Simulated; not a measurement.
# SnH2MeF (CH5FSn): single points with varied inputs

Aim: run SnH2MeF (CH5FSn) under a spread of inputs, and see what each costs and gives.

Computed with an electronic-structure code, Gaussian basis. Level: the settings change from run to run.

2 further runs of the same task are left out: 2 set aside as unsound or not needed.

## (1) The relaxed structure

The geometry comes from an earlier relaxation with PBE-D4 in a triple-zeta def2 set; it is a stationary point, not always the lowest conformer. Sn takes a core potential in def2 sets; no spin-orbit term is included.

8 atoms, charge 0, spin multiplicity 1.

Atoms are counted from 1 here; the program's logs count them from 0.

Bond lengths: Sn1–H2 1.721 Å, Sn1–H3 1.721 Å, Sn1–C4 2.145 Å, Sn1–F8 1.958 Å, C4–H5 1.097 Å, C4–H6 1.097 Å, C4–H7 1.096 Å. Angles: H2–Sn1–H3 113.0°, H2–Sn1–C4 114.8°, H2–Sn1–F8 104.2°, H3–Sn1–C4 114.9°, H3–Sn1–F8 104.2°, C4–Sn1–F8 104.0°, Sn1–C4–H5 110.3°, Sn1–C4–H6 108.8°, Sn1–C4–H7 109.2°, H5–C4–H6 109.5°, H5–C4–H7 109.6°, H6–C4–H7 109.5°.

## (2) PBE-QIDH/def2-mTZVP

Set apart from the defaults: the search for lower states set to full.

in.yaml reads:

```yaml
crystal:
  periodic: [false, false, false]
  atoms:
    - {symbol: Sn, position_ang: [0.546054, -0.704663, 0.389995]}
    - {symbol: H, position_ang: [0.483179, -0.871931, 2.101736]}
    - {symbol: H, position_ang: [2.133154, -0.901005, -0.245830]}
    - {symbol: C, position_ang: [-0.539609, 0.972788, -0.390239]}
    - {symbol: H, position_ang: [-0.116993, 1.910944, -0.008549]}
    - {symbol: H, position_ang: [-1.588074, 0.890049, -0.079771]}
    - {symbol: H, position_ang: [-0.480117, 0.962107, -1.484981]}
    - {symbol: F, position_ang: [-0.437603, -2.258288, -0.282360]}
basis:
  gaussian: {orbitals: def2-mTZVP}
hamiltonian: {xc: {name: PBE-QIDH}}
scf: {lower_state_search: full}
```

Launch:

```sh
> dft run in.yaml --threads 4 --pin off --events-out ev --progress --plain --max-ram 3916MiB
```

The log of the run:

```text
Functional definition: PBE-QIDH
  name "PBE-QIDH"
  cite "Brémond, Sancho-García, Pérez-Jiménez & Adamo, J. Chem. Phys. 141, 031101 (2014) doi:10.1063/1.4890314"
  cite "Perdew, Burke & Ernzerhof, Phys. Rev. Lett. 77, 3865 (1996) doi:10.1103/PhysRevLett.77.3865"
  parameter a = 3^(-1/3)
  parameter c = 1/3
  exchange = (1 - a)*pbe_x + a*exact_x
  correlation = (1 - c)*pbe_c + c*(mp2_os + mp2_ss)
934 factors; integrals over basis functions are off by at most 1.2e-3 eV
mean field evaluation 1: about -9647.1484 eV, gradient 4.5e1 eV
mean field evaluation 2: about -9647.2399 eV, gradient 4.5e1 eV
mean field evaluation 4: about -9651.1608 eV, gradient 4.3e0 eV
mean field evaluation 8: about -9651.1996 eV, gradient 1.7e-1 eV
mean field evaluation 16: about -9651.1997 eV, gradient 1.4e-5 eV
mean field -9651.19968567 eV, -354.6750466302 hartree, gradient 3.0e-6 eV, S^2 0.000000; 0 other end points of the search recorded, 0 dependent functions left out
6 core orbitals not correlated: weight in the atoms' cores, before any rotation towards them, 1.000 or more for the frozen orbitals, at most 0.000 for the correlated occupied ones
reference -9651.19969896 eV, -354.6750471186 hartree; 15, 15 occupied and 68, 68 virtual orbitals, 934 factors
second order -14.77078642 eV of doubles, -0.00000000 eV of singles
Total energy: -9656.12329443 eV, -354.8559859149 hartree
```

Run time: 1.4 s. Hardware: 4 threads of Arm Neoverse V1, shared host.

## (3) B97M-V/def2-mTZVP

Set apart from the defaults: a point charge of 2.00 e beside it.

Changes to in.yaml since step 2:

```diff
@@ -12,4 +12,4 @@
 basis:
-  gaussian: {orbitals: def2-mTZVP}
-hamiltonian: {xc: {name: PBE-QIDH}}
-scf: {lower_state_search: full}
+  gaussian: {orbitals: def2-mTZVP, point_charges: [{charge: 2.00, position_ang: [6.693, -0.875, 0.641]}]}
+hamiltonian: {xc: {name: B97M-V}}
+output: {forces: true}
```

Launched as before.

The log of the run:

```text
Functional definition: B97M-V
  name "B97M-V"
  cite "Mardirossian & Head-Gordon, J. Chem. Phys. 142, 074111 (2015) doi:10.1063/1.4907719"
  cite "Becke, J. Chem. Phys. 107, 8554 (1997) doi:10.1063/1.475007"
  cite "Vydrov & Van Voorhis, J. Chem. Phys. 133, 244103 (2010) doi:10.1063/1.3521275"
  # Of w^i u^j: cxij and so on, Table III.
  parameter cx00 = 1.000
  parameter cx01 = 1.308
  parameter cx02 = 1.901
  parameter cx10 = 0.416
  parameter cx11 = 3.070
  parameter css00 = 1.000
  parameter css02 = -1.855
  parameter css10 = -5.668
  parameter css32 = -20.497
  parameter css42 = -20.364
  parameter cos00 = 1.000
  parameter cos01 = 1.573
  parameter cos03 = -6.298
  parameter cos10 = 2.535
  parameter cos32 = -6.427
  parameter b = 6.0
  parameter c = 0.01
  gx(w, u) = cx00 + cx01*u + cx02*u^2 + (cx10 + cx11*u)*w
  gss(w, u) = css00 + css02*u^2 + css10*w + (css32*w^3 + css42*w^4)*u^2
  gos(w, u) = cos00 + cos01*u + cos03*u^3 + cos10*w + cos32*w^3*u^2
  exchange = spin_sum(e_x_unif_s*gx(b97_w, b97_u_x))
  correlation = spin_sum(e_c_pw_mod_same_spin*gss(b97_w, b97_u_same))
      + integral(e_c_pw_mod_opposite_spin*gos(b97_w_opposite, b97_u_opposite)) + vv10(b, c)
924 factors; their error is unknown
mean field evaluation 1: about -9659.2154 eV, gradient 6.5e1 eV
mean field evaluation 2: about -9634.7160 eV, gradient 1.3e2 eV
mean field evaluation 4: about -9667.7161 eV, gradient 9.9e0 eV
mean field evaluation 8: about -9667.9422 eV, gradient 1.4e-1 eV
mean field evaluation 16: about -9667.9084 eV, gradient 1.1e-4 eV
mean field -9667.90841021 eV, -355.2890809315 hartree, gradient 2.6e-5 eV, S^2 0.000000; 0 other end points of the search recorded, 0 dependent functions left out
the calculation of the forces begins
reference -9667.90847825 eV, -355.2890834318 hartree; 21, 21 occupied and 68, 68 virtual orbitals, 924 factors
Total energy: -9667.90847825 eV, -355.2890834318 hartree
Atom 0 at     0.546054    -0.704663     0.389995 Å, force    -1.532162    -0.139913    -0.149824 eV/Å
Atom 1 at     0.483179    -0.871931     2.101736 Å, force     0.244925    -0.037026     0.018490 eV/Å
Atom 2 at     2.133154    -0.901005    -0.245830 Å, force     0.613108    -0.029883    -0.008933 eV/Å
Atom 3 at    -0.539609     0.972788    -0.390239 Å, force     0.210718     0.035729    -0.069882 eV/Å
Atom 4 at    -0.116993     1.910944    -0.008549 Å, force    -0.237623    -0.247440    -0.175994 eV/Å
Atom 5 at    -1.588074     0.890049    -0.079771 Å, force     0.387155     0.031643    -0.111660 eV/Å
Atom 6 at    -0.480117     0.962107    -1.484981 Å, force    -0.093664     0.077288     0.373775 eV/Å
Atom 7 at    -0.437603    -2.258288    -0.282360 Å, force     0.503234     0.360431     0.168747 eV/Å
Dipole moment:    -0.210277     0.676984     0.120833 e Å
```

Wall time 3.7 s (4 threads of Arm Neoverse V1, shared host).

Largest force 1.546 eV/Å, dipole 3.45 D.

## (4) HSE06/def2-TZVP

Set apart from the defaults: D3(BJ) with three-body dispersion.

Changes to in.yaml since step 3:

```diff
@@ -12,4 +12,5 @@
 basis:
-  gaussian: {orbitals: def2-mTZVP, point_charges: [{charge: 2.00, position_ang: [6.693, -0.875, 0.641]}]}
-hamiltonian: {xc: {name: B97M-V}}
+  gaussian: {orbitals: def2-TZVP}
+hamiltonian: {xc: {name: HSE06}, dispersion: d3bjatm}
+scf: {omitted_lower_state_checks: [starts]}
 output: {forces: true}
```

Launched as before.

The log of the run:

```text
Functional definition: HSE06
  name "HSE06"
  cite "Heyd, Scuseria & Ernzerhof, J. Chem. Phys. 118, 8207 (2003) doi:10.1063/1.1564060"
  cite "Krukau, Vydrov, Izmaylov & Scuseria, J. Chem. Phys. 125, 224106 (2006) doi:10.1063/1.2404663"
  cite "Heyd & Scuseria, J. Chem. Phys. 120, 7274 (2004) doi:10.1063/1.1668634"
  cite "Ernzerhof & Perdew, J. Chem. Phys. 109, 3313 (1998) doi:10.1063/1.476928"
  cite "Perdew, Burke & Ernzerhof, Phys. Rev. Lett. 77, 3865 (1996) doi:10.1103/PhysRevLett.77.3865"
  parent pbe
  parameter a = 0.25
  parameter omega = 0.11/bohr
  # The whole range is PBE's own exchange, as in plane waves. The composition of these papers is wPBEh.
  exchange = pbe_x - a*pbe_x_sr(omega) + a*exact_x_sr(omega)
  correlation = pbe_c
these checks for a lower state are left out or cut short: starts
1017 factors; their error is unknown
77 factors; integrals over basis functions are off by at most 4.5e-7 eV
mean field evaluation 1: about -9656.9627 eV, gradient 6.3e1 eV
mean field evaluation 2: about -9644.0402 eV, gradient 1.0e2 eV
mean field evaluation 4: about -9664.8087 eV, gradient 6.7e0 eV
mean field evaluation 8: about -9664.9033 eV, gradient 4.3e-2 eV
mean field evaluation 16: about -9664.9827 eV, gradient 5.1e-5 eV
mean field -9664.98274593 eV, -355.1815647523 hartree, gradient 5.1e-5 eV, S^2 0.000000; 0 other end points of the search recorded, 0 dependent functions left out
the calculation of the forces begins
reference -9664.98279036 eV, -355.1815663850 hartree; 21, 21 occupied and 121, 121 virtual orbitals, 1017 factors
Total energy: -9665.06801966 eV, -355.1846985041 hartree
Atom 0 at     0.546054    -0.704663     0.389995 Å, force    -0.240111    -0.254327    -0.165123 eV/Å
Atom 1 at     0.483179    -0.871931     2.101736 Å, force     0.005683     0.018939    -0.209050 eV/Å
Atom 2 at     2.133154    -0.901005    -0.245830 Å, force    -0.193849     0.023364     0.076803 eV/Å
Atom 3 at    -0.539609     0.972788    -0.390239 Å, force     0.028062    -0.061260     0.021470 eV/Å
Atom 4 at    -0.116993     1.910944    -0.008549 Å, force    -0.091711    -0.199309    -0.083993 eV/Å
Atom 5 at    -1.588074     0.890049    -0.079771 Å, force     0.224822     0.027209    -0.067486 eV/Å
Atom 6 at    -0.480117     0.962107    -1.484981 Å, force    -0.015490     0.009616     0.234875 eV/Å
Atom 7 at    -0.437603    -2.258288    -0.282360 Å, force     0.282594     0.435767     0.192504 eV/Å
Dipole moment:     0.203143     0.614932     0.135327 e Å
Checks for a lower state left out: starts
```

It took 1.8 s on 4 threads of Arm Neoverse V1, shared host.

Largest force 0.554 eV/Å, dipole 3.18 D.

## (5) The runs in one table

```csv
level,charge,multiplicity,geometry,functions,energy (eV),time
PBE-QIDH/def2-mTZVP,0,1,relaxed,89,-9656.123,1.4 s
B97M-V/def2-mTZVP,0,1,"relaxed, point charge",89,-9667.908,3.7 s
HSE06/def2-TZVP,0,1,relaxed,142,-9665.068,1.8 s
```

## (6) Results

```
                                         quantity                       value
                                             runs                           3
                                         quickest  PBE-QIDH/def2-mTZVP, 1.4 s
                                          slowest    B97M-V/def2-mTZVP, 3.7 s
spread of total energies, same state and geometry                      8.9 eV
```

What this shows: B97M-V/def2-mTZVP took 3 times as long as PBE-QIDH/def2-mTZVP. The jobs differ in tasks and options as well as level. At the PBE-D4/def2-TZVP geometry and in the same state, runs without warnings or point charges leave forces up to 0.55 eV/Å (HSE06/def2-TZVP).
